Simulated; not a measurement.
# AlAs (singlet): from Hartree-Fock to the top rungs at distance Al1–As2 = 3.037 Å, cc-pVDZ, part 2 of 2

Gaussian basis; cc-pVDZ, core rule «outside noble gas», up to 19 orbitals frozen. Earlier steps stand in the parts before.

## 12. CASSCF and MRCISD+Q, 8 electrons in 8 orbitals

The input, in.yaml:

```yaml
crystal:
  periodic: [false, false, false]
  atoms:
    - {symbol: Al, position_ang: [0.000000, 0.000000, 0.000000]}
    - {symbol: As, position_ang: [0.000000, 0.000000, 3.037000]}
basis:
  gaussian: {orbitals: cc-pVDZ}
correlation: {method: fic_mrcisd_q, electrons: outside_noble_gas, active_space: {window: {electrons: 8, orbitals: 8}, shells: [{species: Al, l: s, shell: 3}, {species: Al, l: p, shell: 3}, {species: As, l: s, shell: 4}, {species: As, l: p, shell: 4}]}}
```

On the command line:

```console
$ dft run in.yaml --threads 1 --pin off --events-out ev --progress --plain --max-ram 2393MiB
```

Log, cut to the lines that bear on the results:

```text
Functional definition: HF
  name "HF"
  cite "Fock, Z. Phys. 61, 126 (1930) doi:10.1007/BF01340294"
  parent pbe
[...]
845 factors; integrals over basis functions are off by at most 2.2e-7 eV
[...]
mean field -67375.17630715 eV, -2475.9920607529 hartree, gradient 6.0e-6 eV, S^2 0.000000; 12 other end points of the search recorded, 0 dependent functions left out; unrestricted orbitals would lower it
reference -67375.17630715 eV, -2475.9920607529 hartree; 23, 23 occupied and 22, 22 virtual orbitals, 845 factors
state -67376.95859986 eV, -2476.0575588021 hartree
contracted CI cycle   1: correlation 0.00000000 eV, 0.0000000000 hartree, residual 1.03e1 eV
contracted CI cycle   2: correlation -2.57235906 eV, -0.0945324520 hartree, residual 2.17e0 eV
contracted CI cycle   3: correlation -2.68395941 eV, -0.0986336889 hartree, residual 4.29e-1 eV
[...]
contracted CI cycle   8: correlation -2.68884054 eV, -0.0988130674 hartree, residual 3.39e-4 eV
contracted CI cycle   1: correlation 0.00000000 eV, 0.0000000000 hartree, residual 1.03e1 eV
contracted CI cycle   2: correlation -2.57235906 eV, -0.0945324520 hartree, residual 2.17e0 eV
contracted CI cycle   3: correlation -2.68395941 eV, -0.0986336889 hartree, residual 4.29e-1 eV
contracted CI cycle   4: correlation -2.68856378 eV, -0.0988028965 hartree, residual 1.03e-1 eV
contracted CI cycle   5: correlation -2.68882449 eV, -0.0988124774 hartree, residual 2.56e-2 eV
contracted CI cycle   6: correlation -2.68883961 eV, -0.0988130333 hartree, residual 5.96e-3 eV
contracted CI cycle   7: correlation -2.68884049 eV, -0.0988130655 hartree, residual 1.47e-3 eV
contracted CI cycle   8: correlation -2.68884054 eV, -0.0988130674 hartree, residual 3.39e-4 eV
state -67376.95859986 eV, -2476.0575588021 hartree; corrected -67379.84906256 eV, -2476.1637813472 hartree
Total energy: -67379.84906256 eV, -2476.1637813472 hartree
Checks for a lower state left out: starts, orbital_swaps
```

Run time: 9.5 s. Hardware: 1 thread of Arm Neoverse V1, shared host.

From the report: 1,184 determinants; active occupations 2.00, 1.95, 1.88, 1.00, 1.00, 0.06, 0.06, 0.06.

## 13. CASSCF and NEVPT4(SD), 8 electrons in 8 orbitals

The input, in.yaml:

```yaml
crystal:
  periodic: [false, false, false]
  atoms:
    - {symbol: Al, position_ang: [0.000000, 0.000000, 0.000000]}
    - {symbol: As, position_ang: [0.000000, 0.000000, 3.037000]}
basis:
  gaussian: {orbitals: cc-pVDZ}
correlation: {method: fic_nevpt4_sd, electrons: outside_noble_gas, active_space: {window: {electrons: 8, orbitals: 8}, shells: [{species: Al, l: s, shell: 3}, {species: Al, l: p, shell: 3}, {species: As, l: s, shell: 4}, {species: As, l: p, shell: 4}]}}
```

Launched as before.

Log, cut to the lines that bear on the results:

```text
Functional definition: HF
  name "HF"
  cite "Fock, Z. Phys. 61, 126 (1930) doi:10.1007/BF01340294"
  parent pbe
[...]
845 factors; integrals over basis functions are off by at most 2.2e-7 eV
[...]
mean field -67375.17630715 eV, -2475.9920607529 hartree, gradient 6.0e-6 eV, S^2 0.000000; 12 other end points of the search recorded, 0 dependent functions left out; unrestricted orbitals would lower it
reference -67375.17630715 eV, -2475.9920607529 hartree; 23, 23 occupied and 22, 22 virtual orbitals, 845 factors
state -67376.95859986 eV, -2476.0575588021 hartree
state -67376.95859986 eV, -2476.0575588021 hartree; corrected -67379.77240679 eV, -2476.1609642994 hartree
Total energy: -67379.77240679 eV, -2476.1609642994 hartree
Checks for a lower state left out: starts, orbital_swaps
```

It took 9 s on 1 thread of Arm Neoverse V1, shared host.

From the report: 1,184 determinants; active occupations 2.00, 1.95, 1.88, 1.00, 1.00, 0.06, 0.06, 0.06.

## 14. CASSCF and NEVPT2, 8 electrons in 8 orbitals

The input, in.yaml:

```yaml
crystal:
  periodic: [false, false, false]
  atoms:
    - {symbol: Al, position_ang: [0.000000, 0.000000, 0.000000]}
    - {symbol: As, position_ang: [0.000000, 0.000000, 3.037000]}
basis:
  gaussian: {orbitals: cc-pVDZ}
correlation: {method: sc_nevpt2, electrons: outside_noble_gas, active_space: {window: {electrons: 8, orbitals: 8}, shells: [{species: Al, l: s, shell: 3}, {species: Al, l: p, shell: 3}, {species: As, l: s, shell: 4}, {species: As, l: p, shell: 4}]}}
```

Launched as before.

Log, cut to the lines that bear on the results:

```text
Functional definition: HF
  name "HF"
  cite "Fock, Z. Phys. 61, 126 (1930) doi:10.1007/BF01340294"
  parent pbe
[...]
845 factors; integrals over basis functions are off by at most 2.2e-7 eV
[...]
mean field -67375.17630715 eV, -2475.9920607529 hartree, gradient 6.0e-6 eV, S^2 0.000000; 12 other end points of the search recorded, 0 dependent functions left out; unrestricted orbitals would lower it
reference -67375.17630715 eV, -2475.9920607529 hartree; 23, 23 occupied and 22, 22 virtual orbitals, 845 factors
state -67376.95859986 eV, -2476.0575588021 hartree
state -67376.95859986 eV, -2476.0575588021 hartree; corrected -67379.14769470 eV, -2476.1380065537 hartree
Total energy: -67379.14769470 eV, -2476.1380065537 hartree
Checks for a lower state left out: starts, orbital_swaps
```

It took 8 s on 1 thread of Arm Neoverse V1, shared host.

From the report: 1,184 determinants; active occupations 2.00, 1.95, 1.88, 1.00, 1.00, 0.06, 0.06, 0.06.

## 15. How many determinants matter

Natural occupations of the CASSCF valence state about the gap (report; correlated orbitals 1 to 8): 1.997, 1.953, 1.883, 0.996, 0.996, 0.059, 0.059, 0.057. The count of effectively unpaired electrons, Σ n²(2 − n)², is 2.10; a single determinant of this spin has 0.

## 16. All levels against the top one

No level here is safe as a reference; RCCSDT(Q) serves as a yardstick only. Rows without a time come out of other runs: HF, MP2 and CCSD of CCSD(T), CCSDT of CCSDT(Q), CASSCF and MRCISD of the multireference runs.

Differences are taken before rounding.

```
            method  energy from the lowest RHF (meV)  from RCCSDT(Q) (meV)   time
               RHF                               0.0               +4680.8       
               UHF                           -1316.1               +3364.8       
              RMP2                           -3227.5               +1453.3       
              UMP2                           -4135.1                +545.7       
              CISD                           -3847.2                +833.6  3.1 s
             RCCSD                           -4246.7                +434.1       
             UCCSD                           -5141.2                -460.4       
          RCCSD(T)                           -4455.0                +225.8    9 s
          UCCSD(T)                           -5364.2                -683.4   25 s
           BCCD(T)                           -4451.6                +229.2    9 s
            RCCSDT                           -4617.3                 +63.5       
            UCCSDT                           -5652.0                -971.2       
         RCCSDT(Q)                           -4680.8                     0   13 s
         UCCSDT(Q)                           -5719.9               -1039.0   48 s
           RCCSDTQ                           -4674.2                  +6.6   76 s
       CASSCF pair                            -535.0               +4145.8       
       NEVPT2 pair                           -3685.7                +995.2  7.5 s
       MRCISD pair                           -4192.9                +487.9       
     MRCISD+Q pair                           -4664.1                 +16.7    8 s
    CASSCF valence                           -1782.3               +2898.5       
    NEVPT2 valence                           -3971.4                +709.4    8 s
NEVPT4(SD) valence                           -4596.1                 +84.7    9 s
    MRCISD valence                           -4471.1                +209.7       
  MRCISD+Q valence                           -4672.8                  +8.1  9.5 s
```

Among the levels timed on like hardware and quicker than the yardstick, those that no quicker one beats, quickest first: CISD (3.1 s, +833.6 meV); MRCISD+Q pair (8 s, +16.7 meV); MRCISD+Q valence (9.5 s, +8.1 meV).

The program flags UCCSD(T), RCCSDT(Q), UCCSDT(Q), RCCSDTQ as in doubt (see the logs), so the zero of the table is itself unsure.

## 17. Outcome

What follows sums up all 2 parts.

| quantity | value |
| --- | --- |
| RCCSDT(Q) below the RHF energy | -4.6808 eV |
| RMP2 from RCCSDT(Q) | +1453.3 meV |
| UMP2 from RCCSDT(Q) | +545.7 meV |
| RCCSD from RCCSDT(Q) | +434.1 meV |
| RCCSD(T) from RCCSDT(Q) | +225.8 meV |
| UCCSD(T) from RCCSDT(Q) | -683.4 meV |
| UCCSDT(Q) from RCCSDT(Q) | -1039.0 meV |
| NEVPT2 pair from RCCSDT(Q) | +995.2 meV |
| MRCISD+Q pair from RCCSDT(Q) | +16.7 meV |
| NEVPT2 valence from RCCSDT(Q) | +709.4 meV |
| T1 diagnostic | 0.027 |
| effectively unpaired electrons | 2.10 |

**Reading.** RCCSD(T) lands +225.8 meV from the yardstick (4.8 % of the correlation energy). CCSD(T) misses by +225.8 meV on the restricted determinant and by -683.4 meV on the unrestricted one; the two need not hold the same state or core. With 2.1 effectively unpaired electrons against 0 the state is strongly multireference. Warnings: restricted reference is unstable; spin contamination; large T1 diagnostic.
